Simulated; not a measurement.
# Ga: energies, forces and stress near the listed structure, part 2 of 2

Aim: see how energy, forces, stress and gap of Ga answer to random distortions, further strains and shifts, swapped elements, distortions that keep the symmetry, other functionals. Nothing is relaxed unless a step says so.

DFT PBE, scalar-relativistic, plane waves, PAW. The steps go on from the part before.

### Step 7. A random distortion, cell strained

What differs from the listed cell: strain xx, yy, zz, yz, xz, xy = +2.5, -0.6, +1.4, +1.7, -2.0, -0.4 %; atoms moved by 0.15 Å root mean square, at most 0.15 Å.

input.yaml

```yaml
crystal:
  lattice:
    - [2.848882869, -0.0101690248, -0.0555684417]
    - [-0.0120106882, 3.2605080455, 0.0564764873]
    - [-1.4573059748, 0.0735895592, 4.0742825102]
  atoms:
    - { symbol: Ga, position: [0.8693585607, 0.2482112432, 0.2661790525] }
    - { symbol: Ga, position: [0.1306414393, 0.7517887568, 0.7338209475] }
basis:
  ecutwfc: 420
kpoints:
  mp_grid: { grid: [14, 12, 10] }
hamiltonian:
  xc: pbe
scf:
  occupations: { method: gaussian, width: 0.1 }
output:
  forces: true
  stress: true
  eigenvalues: true
```

Output, shortened:

```text
Warning: RAYON_NUM_THREADS=1 ignored (pool sized by the plan → 1); use --threads N
[...]
Pseudopotentials: kind: paw
Pseudopotential: Ga, paw, valence charge 13, recommended cutoff 420 eV (normal), Ga.paw
Functional definition: PBE
[...]
Crystal: 2 atoms, lattice volume = 37.570 Å³
Basis set: ecut = 420 eV, 727 PW (Γ), exchange–correlation on 40×48×60 points (8 copies of the dense FFT grid, shifted against one another)
Bands: 17, of which v1, the nominal top of the filled ones, is band 13 counted from 1 (12 counted from 0)
Symmetry: 2 space group operations
Space group: P-1 (ITA 2), of the structure as read, at distance tolerance 3.3e-5 Å
k-points: 844 of 1680
[...]
SCF iter   1: F=—  HF=-7565.790230 eV  |F-HF|=—  |Δ(HF+E_count)|=         —  Δρ=1.26e-3  dr2=8.99e-4  ethr=1.77e-3  ⟨swp⟩=5.2  Hψ=67392  notcnv=0
[...]
SCF iter   6: F=-7565.789597 eV  HF=-7565.789597 eV  |F-HF|=6.06e-8  |Δ(HF+E_count)|=   9.29e-7  Δρ=1.78e-5  dr2=7.27e-8  ethr=3.85e-10  ⟨swp⟩=3.4  Hψ=62992  notcnv=0
[...]
SCF converged after 6 iterations
Free energy (F): -7565.789597 eV
[...]
E sigma→0 (E₀):  -7565.787660 eV
Entropy (-TS):   -0.003874 eV (-1.937 meV/atom)
Fermi energy:    9.706640 eV
[...]
--- Forces (eV/Å), atoms counted from 1 ---
  atom   1  Ga    -0.06564415     0.25625664    -1.46269366
  atom   2  Ga     0.06564415    -0.25625664     1.46269366
[...]
--- Stress (GPa, compression-positive) ---
       -1.484087       0.073309       0.178190
        0.073309       6.129469      -2.269469
        0.178188      -2.269468       6.364915
  P = ⅓ Tr σ = 3.6701 GPa (36.701 kbar)
--- Band table (eV; the first three rows and the last of 844) ---
  k-point 0: bands = ["-5.5521", "-5.4841", "-5.4434", "-5.2961", "-5.1529", "-5.1272", "-5.0781", "-5.0650", "-5.0309", "-4.8602", "-1.4558", "7.6043", "8.2175", "11.9223", "15.6883", "18.2324", "19.1786"]
[...]
```

Wall time 17 s (1 thread of an x86-64 CPU, shared host); peak memory 0.74 GiB.

Sizes of the forces (eV/Å): Ga1 1.49, Ga2 1.49.

### Step 8. Another functional, on a distorted cell: r2SCAN

The change: strain xx, yy, zz, yz, xz, xy = +1.5, +3.0, +6.9, +0.0, -6.0, +0.0 %; atoms moved by 0.10 Å root mean square, at most 0.10 Å.

input.yaml

```yaml
crystal:
  lattice:
    - [2.8193482422, 0.0, -0.1667053251]
    - [0.0, 3.3801226859, 0.0]
    - [-1.6026362293, 0.0, 4.3458088641]
  atoms:
    - { symbol: Ga, position: [0.8943728616, 0.25, 0.2205750628] }
    - { symbol: Ga, position: [0.1056271384, 0.75, 0.7794249372] }
basis:
  ecutwfc: 500
kpoints:
  mp_grid: { grid: [16, 12, 10] }
hamiltonian:
  xc: r2scan
scf:
  occupations: { method: gaussian, width: 0.1 }
output:
  forces: true
  stress: true
  eigenvalues: true
```

Output, shortened:

```text
Warning: RAYON_NUM_THREADS=1 ignored (pool sized by the plan → 1); use --threads N
[...]
[... 1 set-up line as earlier in the session ...]
Pseudopotential: Ga, paw, valence charge 13, recommended cutoff 500 eV (meta_gga), Ga.paw
Functional definition: r2SCAN
[...]
Crystal: 2 atoms, lattice volume = 40.511 Å³
Basis set: ecut = 500 eV, 1019 PW (Γ), exchange–correlation on 96×100×144 points (64 copies of the dense FFT grid, shifted against one another)
Bands: 17, of which v1, the nominal top of the filled ones, is band 13 counted from 1 (12 counted from 0)
[... 2 set-up lines as earlier in the session ...]
k-points: 574 of 1920
[...]
SCF iter   1: F=—  HF=-7580.230908 eV  |F-HF|=—  |Δ(HF+E_count)|=         —  Δρ=1.03e-2  dr2=1.71e-2  dr2_τ=7.82e-4  ethr=1.77e-3  ⟨swp⟩=5.0  Hψ=43267  notcnv=0
[...]
SCF iter   7: F=-7580.239596 eV  HF=-7580.239596 eV  |F-HF|=1.20e-8  |Δ(HF+E_count)|=   2.53e-7  Δρ=8.45e-6  dr2=4.39e-8  dr2_τ=1.59e-10  ethr=3.85e-10  ⟨swp⟩=5.6  Hψ=44923  notcnv=0
[...]
SCF converged after 7 iterations
Free energy (F): -7580.239596 eV
[...]
E sigma→0 (E₀):  -7580.237927 eV
Entropy (-TS):   -0.003336 eV (-1.668 meV/atom)
Fermi energy:    8.659056 eV
[...]
--- Forces (eV/Å), atoms counted from 1 ---
  atom   1  Ga    -0.06566064    -0.00000000     0.33556922
  atom   2  Ga     0.06566064     0.00000000    -0.33556922
[...]
--- Stress (GPa, compression-positive) ---
       -3.206348       0.000000       1.916128
        0.000000      -3.970901       0.000000
        1.916128       0.000000      -5.543985
  P = ⅓ Tr σ = -4.2404 GPa (-42.404 kbar)
--- Band table (eV; the first three rows and the last of 574) ---
  k-point 0: bands = ["-6.9425", "-6.8820", "-6.8650", "-6.8496", "-6.6542", "-6.6519", "-6.6157", "-6.5755", "-6.5602", "-6.5082", "-2.5354", "6.4108", "6.4585", "10.5936", "14.5463", "17.4974", "18.6342"]
[...]
```

Wall time 27 s (1 thread of an x86-64 CPU, shared host); peak memory 0.78 GiB.

### Step 9. Another functional, on a distorted cell: r2SCAN

Against the listed cell: strain xx, yy, zz, yz, xz, xy = -1.0, -2.6, -4.8, +0.0, -0.2, +0.0 %; atoms moved by 0.06 Å root mean square, at most 0.06 Å.

input.yaml

```yaml
crystal:
  lattice:
    - [2.751388038, 0.0, -0.0058902548]
    - [0.0, 3.1957619041, 0.0]
    - [-1.3388188931, 0.0, 3.8018275542]
  atoms:
    - { symbol: Ga, position: [0.8688429373, 0.25, 0.216470008] }
    - { symbol: Ga, position: [0.1311570627, 0.75, 0.783529992] }
basis:
  ecutwfc: 500
kpoints:
  mp_grid: { grid: [16, 12, 10] }
hamiltonian:
  xc: r2scan
scf:
  occupations: { method: gaussian, width: 0.1 }
output:
  forces: true
  stress: true
  eigenvalues: true
```

Output, shortened:

```text
Warning: RAYON_NUM_THREADS=1 ignored (pool sized by the plan → 1); use --threads N
[...]
[... 3 set-up lines as earlier in the session ...]
[...]
Crystal: 2 atoms, lattice volume = 33.403 Å³
Basis set: ecut = 500 eV, 851 PW (Γ), exchange–correlation on 96×96×120 points (64 copies of the dense FFT grid, shifted against one another)
Bands: 17, of which v1, the nominal top of the filled ones, is band 13 counted from 1 (12 counted from 0)
[... 2 set-up lines as earlier in the session ...]
k-points: 574 of 1920
[...]
SCF iter   1: F=—  HF=-7580.252101 eV  |F-HF|=—  |Δ(HF+E_count)|=         —  Δρ=1.11e-2  dr2=1.71e-2  dr2_τ=2.63e-3  ethr=1.77e-3  ⟨swp⟩=5.0  Hψ=46835  notcnv=0
[...]
SCF iter   7: F=-7580.274852 eV  HF=-7580.274852 eV  |F-HF|=4.06e-9  |Δ(HF+E_count)|=   1.19e-7  Δρ=4.83e-6  dr2=1.48e-8  dr2_τ=4.76e-11  ethr=3.85e-10  ⟨swp⟩=5.7  Hψ=45594  notcnv=0
[...]
SCF converged after 7 iterations
Free energy (F): -7580.274852 eV
[...]
E sigma→0 (E₀):  -7580.273049 eV
Entropy (-TS):   -0.003607 eV (-1.804 meV/atom)
Fermi energy:    11.351592 eV
[...]
--- Forces (eV/Å), atoms counted from 1 ---
  atom   1  Ga    -0.08006252     0.00000000     0.63204562
  atom   2  Ga     0.08006252    -0.00000000    -0.63204562
[...]
--- Stress (GPa, compression-positive) ---
        7.033323       0.000000      -0.851806
        0.000000       6.777774       0.000000
       -0.851806       0.000000       7.361223
  P = ⅓ Tr σ = 7.0574 GPa (70.574 kbar)
--- Band table (eV; the first three rows and the last of 574) ---
  k-point 0: bands = ["-4.6098", "-4.5656", "-4.5165", "-4.4282", "-4.2095", "-4.1988", "-4.0836", "-4.0648", "-4.0621", "-3.9006", "-1.4431", "9.2124", "10.7335", "13.0998", "17.3459", "20.6274", "22.5413"]
[...]
```

Run time: 22 s. Hardware: 1 thread of an x86-64 CPU, shared host; peak memory 0.73 GiB.

### Step 10. A distortion that keeps the symmetry

The change: strain xx, yy, zz, yz, xz, xy = -1.5, -2.1, -3.3, +0.0, -0.3, +0.0 %; atoms moved by 0.25 Å root mean square, at most 0.25 Å.

input.yaml

```yaml
crystal:
  lattice:
    - [2.7376904171, 0.0, -0.0090020876]
    - [0.0, 3.2112839136, 0.0]
    - [-1.3366648838, 0.0, 3.8627473646]
  atoms:
    - { symbol: Ga, position: [0.8858111123, 0.25, 0.2921196793] }
    - { symbol: Ga, position: [0.1141888877, 0.75, 0.7078803207] }
basis:
  ecutwfc: 420
kpoints:
  mp_grid: { grid: [16, 12, 10] }
hamiltonian:
  xc: pbe
scf:
  occupations: { method: gaussian, width: 0.1 }
output:
  forces: true
  stress: true
  eigenvalues: true
```

Output, shortened:

```text
Warning: RAYON_NUM_THREADS=1 ignored (pool sized by the plan → 1); use --threads N
[...]
[... 3 set-up lines as earlier in the session ...]
[...]
Crystal: 2 atoms, lattice volume = 33.921 Å³
Basis set: ecut = 420 eV, 667 PW (Γ), exchange–correlation on 40×48×60 points (8 copies of the dense FFT grid, shifted against one another)
Bands: 17, of which v1, the nominal top of the filled ones, is band 13 counted from 1 (12 counted from 0)
[... 2 set-up lines as earlier in the session ...]
k-points: 574 of 1920
[...]
SCF iter   1: F=—  HF=-7565.086371 eV  |F-HF|=—  |Δ(HF+E_count)|=         —  Δρ=1.23e-3  dr2=7.10e-4  ethr=1.77e-3  ⟨swp⟩=5.2  Hψ=44704  notcnv=0
[...]
SCF iter   6: F=-7565.086451 eV  HF=-7565.086451 eV  |F-HF|=9.85e-9  |Δ(HF+E_count)|=   2.49e-7  Δρ=1.01e-5  dr2=2.48e-8  ethr=3.85e-10  ⟨swp⟩=5.4  Hψ=45672  notcnv=0
[...]
SCF converged after 6 iterations
Free energy (F): -7565.086451 eV
[...]
E sigma→0 (E₀):  -7565.084485 eV
Entropy (-TS):   -0.003932 eV (-1.966 meV/atom)
Fermi energy:    11.130457 eV
[...]
--- Forces (eV/Å), atoms counted from 1 ---
  atom   1  Ga    -0.15525687     0.00000000    -3.77900773
  atom   2  Ga     0.15525687    -0.00000000     3.77900773
[...]
--- Stress (GPa, compression-positive) ---
        2.614945       0.000000       0.977356
        0.000000      27.861918      -0.000000
        0.977355      -0.000000      23.960031
  P = ⅓ Tr σ = 18.1456 GPa (181.456 kbar)
--- Band table (eV; the first three rows and the last of 574) ---
  k-point 0: bands = ["-4.6319", "-4.4873", "-4.4114", "-4.0797", "-3.9825", "-3.9722", "-3.7986", "-3.7659", "-3.7042", "-3.4796", "-0.9736", "9.1683", "10.0826", "12.7315", "16.7729", "20.0445", "22.2703"]
[...]
```

It took 11 s on 1 thread of an x86-64 CPU, shared host; peak memory 0.57 GiB.

### Step 11. Summary of results

What follows sums up all 2 parts.

```
step                                             case  energy (meV/atom)  pressure (GPa)  largest force (eV/Å)  gap on the mesh (eV)
   2             a distortion that keeps the symmetry               +0.0            -0.2                  0.45                  0.00
   3             a distortion that keeps the symmetry              +87.5            12.4                  0.54                  0.00
   4                  a change within the space group              +27.6             0.2                  0.80                  0.00
   6      one element swapped, cell strained: Ga → Sc                n/a            -6.5                  0.51                  0.00
   7               a random distortion, cell strained             +93.3*             3.7                  1.49                  0.00
   8  another functional, on a distorted cell: r2SCAN                n/a            -4.2                  0.34                  0.00
   9  another functional, on a distorted cell: r2SCAN                n/a             7.1                  0.64                  0.00
  10             a distortion that keeps the symmetry             +444.9            18.1                  3.78                  0.00
```

Energies are counted from step 2, with the smearing taken to zero; a star marks another k mesh, which can shift energies by itself, so starred rows don't rank against the others. Other atoms or functionals have another zero of energy (n/a). A gap of 0.00 means none on the mesh at this level.

**Reading.** Among the distorted cells of the listed formula and level the largest force, 3.78 eV/Å, comes in step 10, shared by 2 atoms. The distorted cells of the listed formula and level show no gap on the mesh.
